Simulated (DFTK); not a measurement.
**TiSi in DFTK: convergence with k mesh**

TiSi:

```xyz
2
Lattice="3.7989 0.0000 0.0000 0.0000 1.8067 2.1395 0.0000 -1.8067 2.1395" Properties=species:S:1:pos:R:3 pbc="T T T"
Ti    0.0000    0.0000    0.1919
Si    1.8995    0.0000    2.3819
```

The cell comes from a database or a generator and needn't be the stable form of this composition.

```yaml
Program: DFTK 0.8.2
Task: convergence study
Functional: PBE
Potentials_or_basis: dojo.nc.sr.pbe.v0_5.stringent.upf (PBE)
Cutoff: 1143 eV
k_mesh: 1 × 2 × 2
Occupations: fermi-dirac, width 0.1 eV
Spin: no spin polarisation
```

These are the settings of the first run; the series varies k mesh, with any setting tied to it.

Hardware: 1 thread of Intel(R) Xeon(R) 6975P-C (Granite Rapids), on a shared host.

```tsv
k mesh	energy less the tightest run, at zero smearing (meV/atom)	pressure (GPa)	largest force (eV/Å)	SCF cycles
1 × 2 × 2	-269.61	-7.02	0.015	10
2 × 3 × 3	-92.95	-2.29	0.051	12
3 × 4 × 4	26.39	-0.58	0.029	11
4 × 6 × 6	5.03	-0.13	0.041	11
5 × 8 × 8	5.01	0.10	0.045	11
6 × 9 × 9	4.46	0.10	0.039	11
8 × 11 × 11	0.00	-0.07	0.042	10
```

Against the tightest run, the largest force stays within 0.005 eV/Å from 4 × 6 × 6 on. Not settled before the last step: the energy (to 1 meV/atom), the pressure (to 0.1 GPa). Meshes of other sizes hit other points, so gaps and Fermi surfaces needn't settle smoothly. The tightest run that finished is the yardstick and may itself not be fully converged.
